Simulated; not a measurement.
# CH3BFN: single points with varied inputs

Aim: run CH3BFN under a spread of inputs, and see what each costs and gives.

Computed with an electronic-structure code, Gaussian basis. Level: the settings change from run to run.

**1. The relaxed structure**

An earlier PBE0-D4 in a triple-zeta def2 set relaxation fixed the geometry.

SMILES `BN=CF`, 7 atoms, charge 0, spin multiplicity 1.

Atoms are counted from 1 here; the program's logs count them from 0.

Bond lengths: B1–N2 1.364 Å, B1–H5 1.196 Å, B1–H6 1.196 Å, N2–C3 1.223 Å, C3–F4 1.339 Å, C3–H7 1.088 Å. Angles: N2–B1–H5 118.7°, N2–B1–H6 118.8°, H5–B1–H6 122.5°, B1–N2–C3 178.6°, N2–C3–F4 122.5°, N2–C3–H7 126.7°, F4–C3–H7 110.8°.

**2. B3LYP5/6-31G**

This run has charge -1, multiplicity 2, a point charge of 0.50 e beside it, high accuracy.

in.yaml reads:

```yaml
crystal:
  periodic: [false, false, false]
  atoms:
    - {symbol: B, position_ang: [-0.480509, 1.089814, 0.570995]}
    - {symbol: N, position_ang: [0.018623, -0.008609, -0.066170]}
    - {symbol: C, position_ang: [0.466851, -1.006940, -0.611614]}
    - {symbol: F, position_ang: [0.739970, -2.132138, 0.060493]}
    - {symbol: H, position_ang: [0.284416, 1.897205, 1.009758]}
    - {symbol: H, position_ang: [-1.666268, 1.214316, 0.659632]}
    - {symbol: H, position_ang: [0.698116, -1.121749, -1.668994]}
basis:
  gaussian: {orbitals: 6-31G, point_charges: [{charge: 0.50, position_ang: [5.227, -0.840, 0.870]}]}
total_charge: -1
magnetization: {spin_polarized: true, initial_magnetization: 1}
hamiltonian: {xc: {name: B3LYP5}}
accuracy: high
output: {forces: true}
```

Command:

```sh
> dft run in.yaml --threads 2 --pin off --events-out ev --progress --plain --max-ram 4352MiB
```

Output:

```text
Functional definition: B3LYP5
  name "B3LYP5"
  cite "Stephens, Devlin, Chabalowski & Frisch, J. Phys. Chem. 98, 11623 (1994) doi:10.1021/j100096a001"
  cite "Becke, Phys. Rev. A 38, 3098 (1988) doi:10.1103/PhysRevA.38.3098"
  cite "Lee, Yang & Parr, Phys. Rev. B 37, 785 (1988) doi:10.1103/PhysRevB.37.785"
  cite "Vosko, Wilk & Nusair, Can. J. Phys. 58, 1200 (1980) doi:10.1139/p80-159"
  parameter a0 = 0.2
  parameter ax = 0.72
  parameter ac = 0.81
  exchange = (1 - a0 - ax)*slater_x + ax*b88_x + a0*exact_x
  correlation = (1 - ac)*vwn5_c + ac*lyp_c
1032 factors; integrals over basis functions are off by at most 4.9e-9 eV
mean field evaluation 1: about -5956.4386 eV, gradient 3.6e1 eV
mean field evaluation 2: about -5916.4246 eV, gradient 9.6e1 eV
mean field evaluation 4: about -5963.1189 eV, gradient 6.6e0 eV
mean field evaluation 8: about -5963.4375 eV, gradient 4.3e-1 eV
mean field evaluation 16: about -5963.5822 eV, gradient 1.3e-1 eV
mean field evaluation 32: about -5963.5620 eV, gradient 7.7e-1 eV
mean field -5963.58856156 eV, -219.1578373719 hartree, gradient 6.4e-8 eV, S^2 0.756699; 3 other end points of the search recorded, 0 dependent functions left out
the calculation of the forces begins
reference -5963.58859399 eV, -219.1578385637 hartree; 16, 15 occupied and 26, 27 virtual orbitals, 1032 factors
Total energy: -5963.58859399 eV, -219.1578385637 hartree
Atom 0 at    -0.480509     1.089814     0.570995 Å, force     0.059101    -0.348970    -0.179017 eV/Å
Atom 1 at     0.018623    -0.008609    -0.066170 Å, force    -2.039775     4.176149     2.245836 eV/Å
Atom 2 at     0.466851    -1.006940    -0.611614 Å, force     1.748968    -0.297015    -4.884256 eV/Å
Atom 3 at     0.739970    -2.132138     0.060493 Å, force     0.276070    -4.747561     2.275565 eV/Å
Atom 4 at     0.284416     1.897205     1.009758 Å, force     0.178050     1.120667    -0.250399 eV/Å
Atom 5 at    -1.666268     1.214316     0.659632 Å, force    -0.591124     0.077794     0.913833 eV/Å
Atom 6 at     0.698116    -1.121749    -1.668994 Å, force     0.602884     0.002025    -0.086883 eV/Å
Dipole moment:     0.204336    -0.634554    -0.344513 e Å
```

It took 8.5 s on 2 threads of Arm Neoverse V1, shared host.

Largest force 5.272 eV/Å, ⟨S²⟩ 0.757.

**3. r2SCAN50/def2-TZVPD**

Set apart from the defaults: atoms shaken by 0.03 Å, finite nuclei, D3(BJ) dispersion.

in.yaml reads:

```yaml
crystal:
  periodic: [false, false, false]
  atoms:
    - {symbol: B, position_ang: [-0.526956, 1.063284, 0.574346]}
    - {symbol: N, position_ang: [0.032773, 0.024274, -0.119807]}
    - {symbol: C, position_ang: [0.427551, -0.992681, -0.594187]}
    - {symbol: F, position_ang: [0.719426, -2.135595, 0.060644]}
    - {symbol: H, position_ang: [0.266424, 1.890377, 1.022900]}
    - {symbol: H, position_ang: [-1.685863, 1.246923, 0.593248]}
    - {symbol: H, position_ang: [0.720882, -1.136016, -1.633842]}
basis:
  gaussian: {orbitals: def2-TZVPD, nuclear_model: gaussian}
hamiltonian: {xc: {name: r2SCAN50}, dispersion: d3bj}
```

Same command.

Output:

```text
Warning: the engine holds no damping parameters fitted to this dispersion correction and functional, so the run takes those fitted to r2scan50 beside the three-body term, which d3bj leaves out (hamiltonian.dispersion, under Limitations)
Functional definition: r2SCAN50
  name "r2SCAN50"
  cite "Bursch, Neugebauer, Ehlert & Grimme, J. Chem. Phys. 156, 134105 (2022) doi:10.1063/5.0086040"
  cite "Furness, Kaplan, Ning, Perdew & Sun, J. Phys. Chem. Lett. 11, 8208 (2020) doi:10.1021/acs.jpclett.0c02405"
  cite "Furness, Kaplan, Ning, Perdew & Sun, J. Phys. Chem. Lett. 11, 9248 (2020) doi:10.1021/acs.jpclett.0c03077"
  parent r2scan
  parameter a = 0.5
  parameter k0 = 0.174
  parameter k1 = 0.065
  parameter a1 = 4.9479
  exchange = (1 - a)*r2scan_x(k0 = k0, k1 = k1, a1 = a1) + a*exact_x
  correlation = r2scan_c
1001 factors; their error is unknown
mean field evaluation 1: about -5963.2223 eV, gradient 4.3e1 eV
mean field evaluation 2: about -5962.5419 eV, gradient 4.6e1 eV
mean field evaluation 4: about -5966.5611 eV, gradient 2.5e0 eV
mean field evaluation 8: about -5966.5699 eV, gradient 5.8e-2 eV
mean field evaluation 16: about -5966.6033 eV, gradient 1.8e-5 eV
mean field -5966.60334608 eV, -219.2686286595 hartree, gradient 1.8e-5 eV, S^2 0.000000; 0 other end points of the search recorded, 0 dependent functions left out
reference -5966.60335589 eV, -219.2686290199 hartree; 15, 15 occupied and 163, 163 virtual orbitals, 1001 factors
Total energy: -5966.63417917 eV, -219.2697617548 hartree
```

Wall time 4.5 s (2 threads of Arm Neoverse V1, shared host); peak memory 0.35 GiB.

**4. BHLYP/x2c-TZVPPall**

This run has atoms shaken by 0.03 Å, D4 dispersion.

in.yaml reads:

```yaml
crystal:
  periodic: [false, false, false]
  atoms:
    - {symbol: B, position_ang: [-0.468614, 1.115344, 0.562339]}
    - {symbol: N, position_ang: [0.011626, -0.017228, -0.081849]}
    - {symbol: C, position_ang: [0.504533, -1.015884, -0.594803]}
    - {symbol: F, position_ang: [0.759543, -2.132767, 0.054075]}
    - {symbol: H, position_ang: [0.300677, 1.835159, 1.039983]}
    - {symbol: H, position_ang: [-1.639574, 1.240915, 0.624221]}
    - {symbol: H, position_ang: [0.697858, -1.129171, -1.672033]}
basis:
  gaussian: {orbitals: x2c-TZVPPall}
hamiltonian: {xc: {name: BHLYP}, dispersion: d4}
output: {forces: true}
```

Launched as before.

Output:

```text
Functional definition: BHLYP
  name "BHLYP"
  cite "Becke, J. Chem. Phys. 98, 1372 (1993) doi:10.1063/1.464304"
  cite "Becke, Phys. Rev. A 38, 3098 (1988) doi:10.1103/PhysRevA.38.3098"
  cite "Lee, Yang & Parr, Phys. Rev. B 37, 785 (1988) doi:10.1103/PhysRevB.37.785"
  parameter a = 0.5
  exchange = (1 - a)*b88_x + a*exact_x
  correlation = lyp_c
952 factors; their error is unknown
mean field evaluation 1: about -5968.1669 eV, gradient 4.6e1 eV
mean field evaluation 2: about -5966.1404 eV, gradient 5.5e1 eV
mean field evaluation 4: about -5972.1824 eV, gradient 3.0e0 eV
mean field evaluation 8: about -5972.1939 eV, gradient 7.7e-2 eV
mean field evaluation 16: about -5972.2386 eV, gradient 1.2e-5 eV
mean field -5972.23858170 eV, -219.4757197488 hartree, gradient 1.2e-5 eV, S^2 0.000000; 0 other end points of the search recorded, 0 dependent functions left out
the calculation of the forces begins
reference -5972.23873709 eV, -219.4757254593 hartree; 15, 15 occupied and 151, 151 virtual orbitals, 952 factors
Total energy: -5972.33523384 eV, -219.4792716495 hartree
Relativity: scalar
Atom 0 at    -0.468614     1.115344     0.562339 Å, force    -0.046383    -1.562056    -0.601281 eV/Å
Atom 1 at     0.011626    -0.017228    -0.081849 Å, force     0.415942    -0.167778     0.181777 eV/Å
Atom 2 at     0.504533    -1.015884    -0.594803 Å, force    -0.896925     1.197353    -0.871270 eV/Å
Atom 3 at     0.759543    -2.132767     0.054075 Å, force     0.107036    -0.199482     0.329245 eV/Å
Atom 4 at     0.300677     1.835159     1.039983 Å, force     0.385377     0.546140     0.189194 eV/Å
Atom 5 at    -1.639574     1.240915     0.624221 Å, force    -0.071871     0.151928     0.014451 eV/Å
Atom 6 at     0.697858    -1.129171    -1.672033 Å, force     0.106824     0.033895     0.757885 eV/Å
Dipole moment:     0.073701    -0.015724    -0.296846 e Å
```

Wall time 2.6 s (2 threads of Arm Neoverse V1, shared host); peak memory 0.28 GiB.

Largest force 1.731 eV/Å, dipole 1.47 D.

**5. LC-wPBE/STO-3G**

Options: atoms shaken by 0.15 Å.

in.yaml reads:

```yaml
crystal:
  periodic: [false, false, false]
  atoms:
    - {symbol: B, position_ang: [-0.520680, 1.001438, 0.690036]}
    - {symbol: N, position_ang: [0.039621, 0.009185, 0.016014]}
    - {symbol: C, position_ang: [0.614585, -0.983426, -0.754980]}
    - {symbol: F, position_ang: [0.781133, -2.263682, 0.103906]}
    - {symbol: H, position_ang: [0.325931, 1.869961, 1.065763]}
    - {symbol: H, position_ang: [-1.722356, 1.301746, 0.538396]}
    - {symbol: H, position_ang: [0.709094, -1.066403, -1.752658]}
basis:
  gaussian: {orbitals: STO-3G}
hamiltonian: {xc: {name: LC-wPBE}}
```

Launched as before.

Output:

```text
Functional definition: LC-wPBE
  name "LC-wPBE"
  cite "Vydrov & Scuseria, J. Chem. Phys. 125, 234109 (2006) doi:10.1063/1.2409292"
  cite "Heyd & Scuseria, J. Chem. Phys. 120, 7274 (2004) doi:10.1063/1.1668634"
  cite "Ernzerhof & Perdew, J. Chem. Phys. 109, 3313 (1998) doi:10.1063/1.476928"
  cite "Perdew, Burke & Ernzerhof, Phys. Rev. Lett. 77, 3865 (1996) doi:10.1103/PhysRevLett.77.3865"
  parent pbe
  parameter omega = 0.4/bohr
  exchange = pbe_x_sr(omega) + exact_x_lr(omega)
  correlation = pbe_c
315 factors; integrals over basis functions are off by at most 3.5e-5 eV
133 factors; integrals over basis functions are off by at most 9.4e-6 eV
mean field evaluation 1: about -5877.9900 eV, gradient 3.5e1 eV
mean field evaluation 2: about -5878.1933 eV, gradient 4.1e1 eV
mean field evaluation 4: about -5882.4310 eV, gradient 2.4e0 eV
mean field evaluation 8: about -5882.3010 eV, gradient 1.5e-1 eV
mean field evaluation 16: about -5882.3012 eV, gradient 3.6e-5 eV
mean field -5882.30119541 eV, -216.1705817644 hartree, gradient 3.6e-5 eV, S^2 0.000000; 0 other end points of the search recorded, 0 dependent functions left out
reference -5882.30119541 eV, -216.1705817645 hartree; 15, 15 occupied and 8, 8 virtual orbitals, 315 factors
Total energy: -5882.30119541 eV, -216.1705817645 hartree
```

It took 0.45 s on 2 threads of Arm Neoverse V1, shared host.

(Part 1 of 2 ends here.)
